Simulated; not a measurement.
**C₂H₇AlO₂: Born-Oppenheimer dynamics**

Aim: follow C₂H₇AlO₂ for 30 steps at constant energy (1500 K) and see how far bonds stretch and how energy moves between motion and potential.

Computed with an electronic-structure code, Gaussian basis. Level: PBE/6-31G*.

## (1) Structure used throughout

The structure was relaxed beforehand with PBE0-D4 in a triple-zeta def2 set.

SMILES `CO[CH2][AlH][OH]`, 12 atoms, charge 0, spin multiplicity 1.

Atoms are counted from 1 here; the program's logs count them from 0.

Bond lengths: C1–O2 1.395 Å, C1–H6 1.091 Å, C1–H7 1.100 Å, C1–H8 1.104 Å, O2–C3 1.422 Å, C3–Al4 1.986 Å, C3–H9 1.102 Å, C3–H10 1.097 Å, Al4–O5 1.698 Å, Al4–H11 1.582 Å, O5–H12 0.957 Å. Angles: O2–C1–H6 108.0°, O2–C1–H7 111.7°, O2–C1–H8 111.9°, H6–C1–H7 108.9°, H6–C1–H8 108.5°, H7–C1–H8 107.8°, C1–O2–C3 111.9°, O2–C3–Al4 112.5°, O2–C3–H9 110.4°, O2–C3–H10 106.2°, Al4–C3–H9 113.4°, Al4–C3–H10 108.6°, H9–C3–H10 105.1°, C3–Al4–O5 118.5°, C3–Al4–H11 124.8°, O5–Al4–H11 116.7°, Al4–O5–H12 121.2°.

Coordinates:

```xyz
12
C2H7AlO2
C    -0.68976   -0.15986    1.49270
O     0.52167    0.40684    1.09544
C     1.12579   -0.32186    0.03390
Al    0.22797   -0.00964   -1.71018
O    -0.86394    1.28436   -1.83944
H    -1.10674    0.46035    2.28716
H    -0.55430   -1.18282    1.87269
H    -1.41592   -0.20153    0.66238
H     1.21001   -1.38857    0.29839
H     2.15994    0.03895   -0.03540
H     0.49960   -0.84420   -3.02660
H    -1.03731    1.86277   -1.09713
```

## (2) The run

in.yaml

```yaml
crystal:
  periodic: [false, false, false]
  atoms:
    - {symbol: C, position_ang: [-0.689758, -0.159859, 1.492698]}
    - {symbol: O, position_ang: [0.521673, 0.406843, 1.095440]}
    - {symbol: C, position_ang: [1.125788, -0.321859, 0.033901]}
    - {symbol: Al, position_ang: [0.227965, -0.009641, -1.710182]}
    - {symbol: O, position_ang: [-0.863943, 1.284361, -1.839440]}
    - {symbol: H, position_ang: [-1.106738, 0.460353, 2.287160]}
    - {symbol: H, position_ang: [-0.554302, -1.182823, 1.872688]}
    - {symbol: H, position_ang: [-1.415920, -0.201526, 0.662379]}
    - {symbol: H, position_ang: [1.210008, -1.388565, 0.298386]}
    - {symbol: H, position_ang: [2.159943, 0.038947, -0.035399]}
    - {symbol: H, position_ang: [0.499596, -0.844198, -3.026603]}
    - {symbol: H, position_ang: [-1.037311, 1.862769, -1.097126]}
basis:
  gaussian: {orbitals: "6-31G*"}
hamiltonian: {xc: {name: PBE}}
md: {timestep: 2 fs, n_steps: 30, ensemble: nve, temperature: 1500, initial_velocities: maxwell_boltzmann, seed: 364}
```

On the command line:

```bash
$ dft run in.yaml --threads 4 --pin off --events-out ev --progress --plain --max-ram 10444MiB
```

What it wrote:

```text
Functional definition: PBE
  name "PBE"
  cite "Perdew, Burke & Ernzerhof, Phys. Rev. Lett. 77, 3865 (1996) doi:10.1103/PhysRevLett.77.3865"
  parent pbe
  parameter kappa = 0.804
  parameter beta = 0.06672455060314922
  exchange = pbe_x(kappa = kappa, mu = beta*pi^2/3)
  correlation = pbe_c(beta = beta)
1124 factors; their error is unknown
mean field evaluation 1: about -12855.2177 eV, gradient 7.8e1 eV
mean field evaluation 2: about -12795.8541 eV, gradient 1.7e2 eV
mean field evaluation 4: about -12867.3320 eV, gradient 1.3e1 eV
mean field evaluation 8: about -12867.7202 eV, gradient 2.1e-1 eV
mean field evaluation 16: about -12867.6649 eV, gradient 2.1e-4 eV
mean field -12867.66489304 eV, -472.8779628028 hartree, gradient 5.1e-5 eV, S^2 0.000000; 0 other end points of the search recorded, 0 dependent functions left out
the calculation of the forces begins
reference -12867.66493576 eV, -472.8779643727 hartree; 24, 24 occupied and 69, 69 virtual orbitals, 1124 factors
md step     0: t =     0.00 fs  T =  1500.0 K  F+E_penalty+E_count = -12867.66489304 eV  E_kin = 1.938900 eV  conserved = -12865.72599306 eV  (27 SCF iters)
these checks for a lower state are left out or cut short: starts, cluster_reference, orbital_swaps, neighbouring_geometries, increment
1124 factors; their error is unknown
mean field -12867.03785629 eV, -472.8549196273 hartree, gradient 1.8e-5 eV, S^2 0.000000; 0 other end points of the search recorded, 0 dependent functions left out
the calculation of the forces begins
reference -12867.03789916 eV, -472.8549212025 hartree; 24, 24 occupied and 69, 69 virtual orbitals, 1124 factors
md step     1: t =     2.00 fs  T =  1147.9 K  F+E_penalty+E_count = -12867.03785629 eV  E_kin = 1.483738 eV  conserved = -12865.55411836 eV  (30 SCF iters)
these checks for a lower state are left out or cut short: starts, cluster_reference, orbital_swaps, neighbouring_geometries, increment
1124 factors; their error is unknown
mean field evaluation 32: about -12866.9637 eV, gradient 6.0e-6 eV
mean field -12866.96367465 eV, -472.8521935020 hartree, gradient 6.0e-6 eV, S^2 0.000000; 0 other end points of the search recorded, 0 dependent functions left out
the calculation of the forces begins
reference -12866.96371778 eV, -472.8521950873 hartree; 24, 24 occupied and 69, 69 virtual orbitals, 1124 factors
md step     2: t =     4.00 fs  T =  1004.7 K  F+E_penalty+E_count = -12866.96367465 eV  E_kin = 1.298653 eV  conserved = -12865.66502134 eV  (30 SCF iters)
[... from here on, the SCF cycles and remarks between the steps are left out ...]
md step     3: t =     6.00 fs  T =   785.6 K  F+E_penalty+E_count = -12866.64516710 eV  E_kin = 1.015419 eV  conserved = -12865.62974799 eV  (29 SCF iters)
md step     4: t =     8.00 fs  T =   579.8 K  F+E_penalty+E_count = -12866.33086146 eV  E_kin = 0.749428 eV  conserved = -12865.58143318 eV  (29 SCF iters)
md step     5: t =    10.00 fs  T =   696.8 K  F+E_penalty+E_count = -12866.57064672 eV  E_kin = 0.900689 eV  conserved = -12865.66995787 eV  (29 SCF iters)
md step     6: t =    12.00 fs  T =   607.9 K  F+E_penalty+E_count = -12866.40508618 eV  E_kin = 0.785791 eV  conserved = -12865.61929514 eV  (30 SCF iters)
md step     7: t =    14.00 fs  T =   647.1 K  F+E_penalty+E_count = -12866.49299576 eV  E_kin = 0.836425 eV  conserved = -12865.65657037 eV  (30 SCF iters)
md step     8: t =    16.00 fs  T =   649.9 K  F+E_penalty+E_count = -12866.47728457 eV  E_kin = 0.840063 eV  conserved = -12865.63722155 eV  (30 SCF iters)
md step     9: t =    18.00 fs  T =   511.4 K  F+E_penalty+E_count = -12866.24304684 eV  E_kin = 0.660984 eV  conserved = -12865.58206273 eV  (29 SCF iters)
md step    10: t =    20.00 fs  T =   733.3 K  F+E_penalty+E_count = -12866.60075672 eV  E_kin = 0.947925 eV  conserved = -12865.65283212 eV  (29 SCF iters)
md step    11: t =    22.00 fs  T =   817.9 K  F+E_penalty+E_count = -12866.70155348 eV  E_kin = 1.057191 eV  conserved = -12865.64436271 eV  (30 SCF iters)
md step    12: t =    24.00 fs  T =   821.4 K  F+E_penalty+E_count = -12866.65353765 eV  E_kin = 1.061755 eV  conserved = -12865.59178219 eV  (29 SCF iters)
md step    13: t =    26.00 fs  T =   991.4 K  F+E_penalty+E_count = -12866.96378782 eV  E_kin = 1.281525 eV  conserved = -12865.68226302 eV  (29 SCF iters)
md step    14: t =    28.00 fs  T =   838.4 K  F+E_penalty+E_count = -12866.69005067 eV  E_kin = 1.083759 eV  conserved = -12865.60629181 eV  (30 SCF iters)
md step    15: t =    30.00 fs  T =   898.0 K  F+E_penalty+E_count = -12866.77626923 eV  E_kin = 1.160812 eV  conserved = -12865.61545705 eV  (29 SCF iters)
md step    16: t =    32.00 fs  T =  1032.0 K  F+E_penalty+E_count = -12867.01286062 eV  E_kin = 1.333947 eV  conserved = -12865.67891355 eV  (28 SCF iters)
md step    17: t =    34.00 fs  T =   814.8 K  F+E_penalty+E_count = -12866.68027023 eV  E_kin = 1.053179 eV  conserved = -12865.62709133 eV  (29 SCF iters)
md step    18: t =    36.00 fs  T =   704.5 K  F+E_penalty+E_count = -12866.53176733 eV  E_kin = 0.910608 eV  conserved = -12865.62115969 eV  (30 SCF iters)
md step    19: t =    38.00 fs  T =   659.2 K  F+E_penalty+E_count = -12866.48718712 eV  E_kin = 0.852105 eV  conserved = -12865.63508177 eV  (30 SCF iters)
md step    20: t =    40.00 fs  T =   543.8 K  F+E_penalty+E_count = -12866.27291957 eV  E_kin = 0.702936 eV  conserved = -12865.56998354 eV  (31 SCF iters)
md step    21: t =    42.00 fs  T =   771.9 K  F+E_penalty+E_count = -12866.64309958 eV  E_kin = 0.997793 eV  conserved = -12865.64530636 eV  (31 SCF iters)
md step    22: t =    44.00 fs  T =   851.9 K  F+E_penalty+E_count = -12866.76878868 eV  E_kin = 1.101185 eV  conserved = -12865.66760370 eV  (31 SCF iters)
md step    23: t =    46.00 fs  T =   728.8 K  F+E_penalty+E_count = -12866.49163958 eV  E_kin = 0.942001 eV  conserved = -12865.54963838 eV  (30 SCF iters)
md step    24: t =    48.00 fs  T =   819.8 K  F+E_penalty+E_count = -12866.72103481 eV  E_kin = 1.059691 eV  conserved = -12865.66134373 eV  (30 SCF iters)
md step    25: t =    50.00 fs  T =   620.8 K  F+E_penalty+E_count = -12866.38981916 eV  E_kin = 0.802429 eV  conserved = -12865.58739049 eV  (31 SCF iters)
md step    26: t =    52.00 fs  T =   617.3 K  F+E_penalty+E_count = -12866.39450365 eV  E_kin = 0.797946 eV  conserved = -12865.59655748 eV  (30 SCF iters)
md step    27: t =    54.00 fs  T =   810.7 K  F+E_penalty+E_count = -12866.68397103 eV  E_kin = 1.047943 eV  conserved = -12865.63602756 eV  (30 SCF iters)
md step    28: t =    56.00 fs  T =   786.5 K  F+E_penalty+E_count = -12866.63728979 eV  E_kin = 1.016660 eV  conserved = -12865.62062957 eV  (30 SCF iters)
md step    29: t =    58.00 fs  T =   745.5 K  F+E_penalty+E_count = -12866.55271789 eV  E_kin = 0.963572 eV  conserved = -12865.58914563 eV  (30 SCF iters)
these checks for a lower state are left out or cut short: starts, cluster_reference, orbital_swaps, neighbouring_geometries, increment
1124 factors; their error is unknown
mean field -12866.60888411 eV, -472.8391551903 hartree, gradient 9.8e-6 eV, S^2 0.000000; 0 other end points of the search recorded, 0 dependent functions left out
the calculation of the forces begins
reference -12866.60892669 eV, -472.8391567553 hartree; 24, 24 occupied and 69, 69 virtual orbitals, 1124 factors
1124 factors; their error is unknown
mean field evaluation 256: about -12866.5778 eV, gradient 5.7e0 eV
mean field -12866.60888411 eV, -472.8391551903 hartree, gradient 1.1e-5 eV, S^2 0.000000; 1 other end points of the search recorded, 0 dependent functions left out
the calculation of the forces begins
reference -12866.60892669 eV, -472.8391567553 hartree; 24, 24 occupied and 69, 69 virtual orbitals, 1124 factors
md step    30: t =    60.00 fs  T =   770.2 K  F+E_penalty+E_count = -12866.60888411 eV  E_kin = 0.995620 eV  conserved = -12865.61326413 eV  (28 SCF iters)
Total energy: -12866.60892669 eV, -472.8391567553 hartree
Atom 0 at    -0.693435     0.012142     1.249160 Å, force    -0.707207     0.118783     1.111236 eV/Å
Atom 1 at     0.667354     0.123261     1.446427 Å, force     2.081394    -0.745419    -2.322661 eV/Å
Atom 2 at     1.385526    -0.199474     0.058670 Å, force    -0.619011    -0.388526     1.767063 eV/Å
Atom 3 at     0.107462    -0.006943    -1.618778 Å, force     0.728698     0.777129    -0.391916 eV/Å
Atom 4 at    -0.997729     1.277076    -2.093052 Å, force    -0.168813     0.253927     1.659636 eV/Å
Atom 5 at    -1.185478     0.132356     2.313558 Å, force     0.410649     0.020604    -1.968621 eV/Å
Atom 6 at    -0.944393    -1.005628     0.849723 Å, force    -0.407204     0.082195     0.115766 eV/Å
Atom 7 at    -1.004593     0.794303     0.476327 Å, force    -0.537237    -0.415529     0.788258 eV/Å
Atom 8 at     1.504197    -1.377765    -0.064467 Å, force     0.184821     1.712263     0.790105 eV/Å
Atom 9 at     2.404735     0.314254     0.261118 Å, force    -1.365655    -0.887706    -0.894601 eV/Å
Atom 10 at     0.238144    -0.881125    -2.978712 Å, force     0.159907    -0.227546     0.482997 eV/Å
Atom 11 at    -1.271738     1.805199    -1.281494 Å, force     0.239660    -0.300178    -1.137261 eV/Å
Dipole moment:    -0.048103    -0.099236     0.301466 e Å
```

It took 21 s on 4 threads of INTEL XEON PLATINUM 8581C at 2.10GHz, shared host.

## (3) The trajectory

Every 2 steps, with energies from the start:

| time (fs) | T (K) | potential (meV) | conserved (meV) | C3–Al4 (Å) |
| --- | --- | --- | --- | --- |
| 0.0 | 1500 | 0.0 | 0.00 | 1.986 |
| 4.0 | 1005 | 701.2 | 60.97 | 1.968 |
| 8.0 | 580 | 1334.0 | 144.56 | 1.933 |
| 12.0 | 608 | 1259.8 | 106.70 | 1.899 |
| 16.0 | 650 | 1187.6 | 88.77 | 1.869 |
| 20.0 | 733 | 1064.1 | 73.16 | 1.882 |
| 24.0 | 821 | 1011.4 | 134.21 | 1.935 |
| 28.0 | 838 | 974.8 | 119.70 | 2.008 |
| 32.0 | 1032 | 652.0 | 47.08 | 2.101 |
| 36.0 | 704 | 1133.1 | 104.83 | 2.169 |
| 40.0 | 544 | 1392.0 | 156.01 | 2.191 |
| 44.0 | 852 | 896.1 | 58.39 | 2.192 |
| 48.0 | 820 | 943.9 | 64.65 | 2.172 |
| 52.0 | 617 | 1270.4 | 129.44 | 2.154 |
| 56.0 | 787 | 1027.6 | 105.36 | 2.144 |
| 60.0 | 770 | 1056.0 | 112.73 | 2.118 |

Positions (Å) and forces (eV/Å) at 60.0 fs:

```xyz
12

C    -0.693    0.012    1.249   -0.707    0.119    1.111
O     0.667    0.123    1.446    2.081   -0.745   -2.323
C     1.386   -0.199    0.059   -0.619   -0.389    1.767
Al    0.107   -0.007   -1.619    0.729    0.777   -0.392
O    -0.998    1.277   -2.093   -0.169    0.254    1.660
H    -1.185    0.132    2.314    0.411    0.021   -1.969
H    -0.944   -1.006    0.850   -0.407    0.082    0.116
H    -1.005    0.794    0.476   -0.537   -0.416    0.788
H     1.504   -1.378   -0.064    0.185    1.712    0.790
H     2.405    0.314    0.261   -1.366   -0.888   -0.895
H     0.238   -0.881   -2.979    0.160   -0.228    0.483
H    -1.272    1.805   -1.281    0.240   -0.300   -1.137
```

## (4) Summary of results

| quantity | value |
| --- | --- |
| length | 30 steps of 2.0 fs |
| temperature, first and last frame | 1500, 770 K |
| temperature, second half | mean 761 K, from 544 to 1032 K |
| swing of the potential | 1422 meV |
| largest change of the conserved energy | 176.35 meV |
| range of C3–Al4 | 1.868 to 2.193 Å |

**Reading.** From 1500 K at the start the temperature swings between 511 and 1500 K: with 12 atoms it has no steady value yet; starting near a minimum, about half of the kinetic energy flows into the potential. The conserved energy moves by 176.35 meV, 12.4 % of the potential's swing: the step is long for the fastest motion. C3–Al4 swings as far as any bond, by 0.32 Å; no bond breaks. A run of 60 fs gives no averages.

Hardware used: 4 threads of Intel Xeon Platinum 8581C. The machine was shared with other jobs. The program was a development build.
